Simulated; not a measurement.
# LuF3: the cost of one run

Method: DFT PBE, scalar-relativistic, plane waves, PAW.

## 1. The structure to begin with

The structure is trigonal, space group P-3m1 (No. 164). Conventional cell: a = 3.927 Å, b = 3.927 Å, c = 4.309 Å, α = 90.00°, β = 90.00°, γ = 120.00°. Lu (site symmetry -3m) is surrounded by 8 F at 2.15 to 2.31 Å. F (site symmetry 3m) is surrounded by 3 Lu at 2.31 Å. F (site symmetry -3m) has 2 Lu at 2.15 Å as nearest neighbours.

Structure file:

```
CELL_PARAMETERS angstrom
3.92653 0.00000 0.00000
-1.96327 3.40047 0.00000
0.00000 0.00000 4.30942
ATOMIC_POSITIONS crystal
Lu 0.00000 0.00000 0.50000
F 0.33333 0.66667 0.60468
F 0.66667 0.33333 0.39532
F 0.00000 0.00000 0.00000
```

At a tolerance of 0.02 Å it has space group P-3m1 (No. 164); it has 14.38 Å³/atom, an uncorrected energy of -3.97 eV/atom over the elements.

## 2. Static run: bands, density of states and charges

The input, input.yaml:

```yaml
crystal:
  lattice:
    - [3.9265302171, 0.0, 0.0]
    - [-1.9632651086, 3.4004749167, 0.0]
    - [0.0, 0.0, 4.3094249591]
  atoms:
    - { symbol: Lu, position: [0.0, 0.0, 0.5] }
    - { symbol: F, position: [0.3333333333, 0.6666666667, 0.60467556] }
    - { symbol: F, position: [0.6666666667, 0.3333333333, 0.39532444] }
    - { symbol: F, position: [0.0, 0.0, 0.0] }
basis:
  ecutwfc: 420
kpoints:
  mp_grid: { grid: [6, 6, 6] }
  band_path:
    path:
      - [[0.0, 0.0, 0.0], [0.5, 0.0, 0.0], [0.33333333, 0.33333333, 0.0], [0.0, 0.0, 0.0], [0.0, 0.0, 0.5], [0.5, 0.0, 0.5], [0.33333333, 0.33333333, 0.5], [0.0, 0.0, 0.5]]
      - [[0.5, 0.0, 0.5], [0.5, 0.0, 0.0]]
      - [[0.33333333, 0.33333333, 0.5], [0.33333333, 0.33333333, 0.0]]
    npoints: 14
hamiltonian:
  xc: pbe
scf:
  occupations: { method: gaussian, width: 0.02 }
  n_extra_bands: 10
output:
  forces: true
  stress: true
  eigenvalues: true
  populations: true
  dos: { projected: true, de: 0.02, nscf_kmesh: { grid: [9, 9, 9] } }
  bader: true
```

Launch:

```bash
> dft run input.yaml --threads 1 --pin off --max-ram 2560MiB --backend cpu --events-out ev --progress --plain --runs-dir out
```

**Question.** How long does this run take on 1 thread of Arm Neoverse V1, shared host, and how much memory does it need?

About 34 s, with a peak of 0.39 GiB.
